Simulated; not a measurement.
# Th: response to strain

Aim: deform Th (z strained by -3 % at fixed volume) and compute stress, forces and field gradients with LAPW, PAW and all-electron datasets made for the crystal.

Method: DFT PBE, scalar-relativistic.

**1. Starting point**

The structure is cubic, space group Im-3m (No. 229). Conventional cell: a = 4.110 Å, b = 4.110 Å, c = 4.110 Å, α = 90.00°, β = 90.00°, γ = 90.00°. Around Th (site symmetry m-3m) lie 8 Th at 3.56 Å.

Structure file:

```
Th
1.0
    -2.05500    2.05500    2.05500
     2.05500   -2.05500    2.05500
     2.05500    2.05500   -2.05500
Th
1
Direct
  0.00000 0.00000 0.00000
```

**2. The deformed structure**

Space group Im-3m before, I4/mmm after.

**3. All-electron LAPW**

Contents of input.yaml:

```yaml
crystal:
  lattice:
    - [-2.0865363693, 2.0865363693, 1.99335]
    - [2.0865363693, -2.0865363693, 1.99335]
    - [2.0865363693, 2.0865363693, -1.99335]
  atoms:
    - { symbol: Th, position: [0.0, 0.0, 0.0] }
kpoints:
  mp_grid: { grid: [13, 13, 13] }
scf:
  occupations: { method: fermi_dirac, width: 0.03 }
hamiltonian:
  xc: pbe
  pseudopotentials: { kind: all_electron, lapw: { basis_error: 0.0005 } }
output:
  forces: true
  stress: true
  eigenvalues: true
```

Output (excerpt; [...] marks lines left out):

```text
LAPW: plane waves up to 6.103 Å⁻¹, error target 5.0e-4 eV per atom; small_component_spin mean_spin; Th in spheres of 1.780 Å, 28 of its electrons in bands, Dirac shells []
[...]
Pseudopotentials: kind: all_electron
Pseudopotential: Th, LAPW, valence charge 28, Koelling and Harmon's equation, gaussian nucleus
Functional definition: PBE
[...]
Crystal: 1 atoms, lattice volume = 34.713 Å³
Basis set: ecut = 141.9230810793724 eV, 139 PW (Γ), exchange–correlation at level 2
Bands: 18, of which v1, the nominal top of the filled ones, is band 14 counted from 1 (13 counted from 0)
Symmetry: 16 space group operations
Space group: I4/mmm (ITA 139), of the structure as read, at distance tolerance 3.3e-5 Å
k-points: 196 of 2197
[...]
SCF iter   1: F=—  HF=-719302.626768 eV  |F-HF|=—  |Δ(HF+E_count)|=         —  Δρ=4.84e-3  dr2=8.53e-3  ethr=3.04e-5  ⟨swp⟩=3.6  Hψ=24917  notcnv=0
[...]
SCF iter   8: F=-719302.628027 eV  HF=-719302.628027 eV  |F-HF|=1.63e-9  |Δ(HF+E_count)|=   4.98e-8  Δρ=5.54e-6  dr2=1.02e-8  ethr=2.96e-10  ⟨swp⟩=2.1  Hψ=11441  notcnv=0
[...]
SCF converged after 8 iterations
Free energy (F): -719302.628027 eV
[...]
E sigma→0 (E₀):  -719302.625525 eV
Entropy (-TS):   -0.005005 eV (-5.005 meV/atom)
Fermi energy:    19.338892 eV
[...]
--- Forces (eV/Å), atoms counted from 1 ---
  atom   1  Th    -0.00000000     0.00000000     0.00000000
[...]
--- Stress (GPa, compression-positive) ---
       -3.191826       0.000000       0.000000
        0.000000      -3.191826      -0.000000
        0.000000      -0.000000      -4.818941
  P = ⅓ Tr σ = -3.7342 GPa (-37.342 kbar)
--- Band table (eV; the first three rows and the last of 196) ---
  k-point 0: bands = ["-164.2248", "-164.2248", "-164.2215", "-64.8035", "-64.7958", "-64.7940", "-64.7940", "-64.7930", "-20.2848", "2.7692", "2.7692", "2.7875", "14.6879", "20.2782", "20.3755", "20.3755", "20.5535", "20.8078"]
[...]
```

It took 14 s on 1 thread, shared host.

This run gives: pressure -3.73 GPa; no gap.

**4. PAW with frozen cores**

input.yaml: that of step 3 with these lines changed.

```diff
@@ -13,3 +13,3 @@
   xc: pbe
-  pseudopotentials: { kind: all_electron, lapw: { basis_error: 0.0005 } }
+  pseudopotentials: { kind: paw }
 output:
@@ -18 +18,2 @@
   eigenvalues: true
+  efg: { contact_densities: true }
```

Output (excerpt; [...] marks lines left out):

```text
Th: output.efg is read without spin–orbit coupling, which moves field gradients at and beside such atoms by some per cent and up to a factor of two; PAW files take it under magnetization.noncollinear and magnetization.spin_orbit
[...]
Pseudopotentials: kind: paw
Pseudopotential: Th, paw, valence charge 12, recommended cutoff 420 eV (normal)
[... 1 set-up line as earlier in the session ...]
[...]
Crystal: 1 atoms, lattice volume = 34.713 Å³
Basis set: ecut = 420 eV, 659 PW (Γ), exchange–correlation on 48×48×48 points (8 copies of the dense FFT grid, shifted against one another)
Bands: 10, of which v1, the nominal top of the filled ones, is band 6 counted from 1 (5 counted from 0)
[... 2 set-up lines as earlier in the session ...]
k-points: 196 of 2197
[...]
SCF converged after 6 iterations
Free energy (F): -13233.498373 eV
[...]
E sigma→0 (E₀):  -13233.495854 eV
Entropy (-TS):   -0.005037 eV (-5.037 meV/atom)
Fermi energy:    14.351574 eV
[...]
--- Forces (eV/Å), atoms counted from 1 ---
  atom   1  Th     0.00000000     0.00000000     0.00000000
[...]
--- Stress (GPa, compression-positive) ---
       -3.245203       0.000000       0.000000
        0.000000      -3.245203      -0.000000
        0.000000       0.000000      -4.883109
  P = ⅓ Tr σ = -3.7912 GPa (-37.912 kbar)
--- PAW observables at the nuclei: V_zz in 10²¹ V/m², potentials from the cell's mean, atoms counted from 1 ---
  atom   1  Th V_zz =    +1.981881   η = 0.0000   by run symmetry: allowed
            electrostatic potential = -20420.360375 V   contact ρ = 31075015.341808 e/Å³
--- Band table (eV; the first three rows and the last of 196) ---
  k-point 0: bands = ["-25.2834", "-2.2223", "-2.2223", "-2.2038", "9.7026", "15.2952", "15.3780", "15.3780", "15.5552", "15.8250"]
[...]
```

Wall time 4.5 s (1 thread, shared host).

Read from it: pressure -3.79 GPa; no gap; Vzz Th 1.98 (η = 0.00) (10²¹ V/m²).

**5. Datasets made for this crystal**

input.yaml: that of step 4 with these lines changed.

```diff
@@ -13,3 +13,3 @@
   xc: pbe
-  pseudopotentials: { kind: paw }
+  pseudopotentials: { kind: all_electron, datasets: crystal }
 output:
```

Output (excerpt; [...] marks lines left out):

```text
[...]
band count auto-derived: 18 (N_el = 12.0; filled up to band 6; 10 by the electrons, moments and atoms)
Th: output.efg is read without spin–orbit coupling, which moves field gradients at and beside such atoms by some per cent and up to a factor of two; PAW files take it under magnetization.noncollinear and magnetization.spin_orbit
[...]
[... 1 set-up line as earlier in the session ...]
Pseudopotential: Th, paw, valence charge 12, recommended cutoff 280 eV (normal), Koelling and Harmon's equation, gaussian nucleus
[... 1 set-up line as earlier in the session ...]
[...]
Crystal: 1 atoms, lattice volume = 34.713 Å³
Basis set: ecut = 280 eV, 373 PW (Γ), exchange–correlation on 40×40×40 points (8 copies of the dense FFT grid, shifted against one another)
Bands: 18, of which v1, the nominal top of the filled ones, is band 6 counted from 1 (5 counted from 0)
[... 1 set-up line as earlier in the session ...]
[...]
Fermi energy:    19.338844 eV
[...]
  The terms above E_closure are by the made datasets' own strengths, without shells solved beside the bands.
--- Forces (eV/Å), atoms counted from 1 ---
  atom   1  Th     0.00000000     0.00000000     0.00000000
[...]
--- Stress (GPa, compression-positive) ---
       -3.192554       0.000000       0.000000
        0.000000      -3.192554       0.000000
        0.000000      -0.000000      -4.819779
  P = ⅓ Tr σ = -3.7350 GPa (-37.350 kbar)
--- PAW observables at the nuclei: V_zz in 10²¹ V/m², potentials from the cell's mean, atoms counted from 1 ---
  atom   1  Th V_zz =    +1.932598   η = 0.0000   by run symmetry: allowed
            electrostatic potential = -20420.641180 V   contact ρ = 31047477.035296 e/Å³
--- Band table (eV; the first three rows and the last of 196) ---
  k-point 0: bands = ["-20.2847", "2.7693", "2.7693", "2.7876", "14.6879", "20.2782", "20.3753", "20.3753", "20.5533", "20.8077", "20.8077", "22.1633", "22.1633", "22.3422", "22.7459", "22.9692"]
[...]
```

Wall time 17 s (1 thread, shared host).

This run gives: pressure -3.73 GPa; no gap; Vzz Th 1.93 (η = 0.00) (10²¹ V/m²).

**6. Side by side**

Stress (GPa, compression positive):

```csv
method,xx,yy,zz,yz,xz,xy
LAPW,-3.19,-3.19,-4.82,0.00,0.00,0.00
PAW,-3.25,-3.25,-4.88,0.00,0.00,0.00
crystal datasets,-3.19,-3.19,-4.82,0.00,0.00,0.00
```

| method | pressure (GPa) | Vzz Th (10²¹ V/m²) | SCF cycles, all passes | time |
| --- | --- | --- | --- | --- |
| LAPW | -3.73 | – | 8 | 14 s |
| PAW | -3.79 | 1.98 | 6 | 4.5 s |
| crystal datasets | -3.73 | 1.93 | 9 | 17 s |

**7. Outcome**

| quantity | value |
| --- | --- |
| pressure | LAPW -3.73, PAW -3.79, crystal datasets -3.73 GPa |
| largest shear or deviatoric stress (LAPW) | 1.08 GPa |

**Reading.** The largest part of the stress beyond the pressure is 1.08 GPa in size, in the zz component. No run of the undeformed cell stands beside it, so the pressure holds what the given cell had before the change. PAW: stress within 0.06 GPa of LAPW. Crystal datasets: stress within 0.01 GPa of LAPW. Spin-orbit coupling is left out, though the cell holds Th; in elements this heavy it can shift bands and gaps by tenths of an eV.
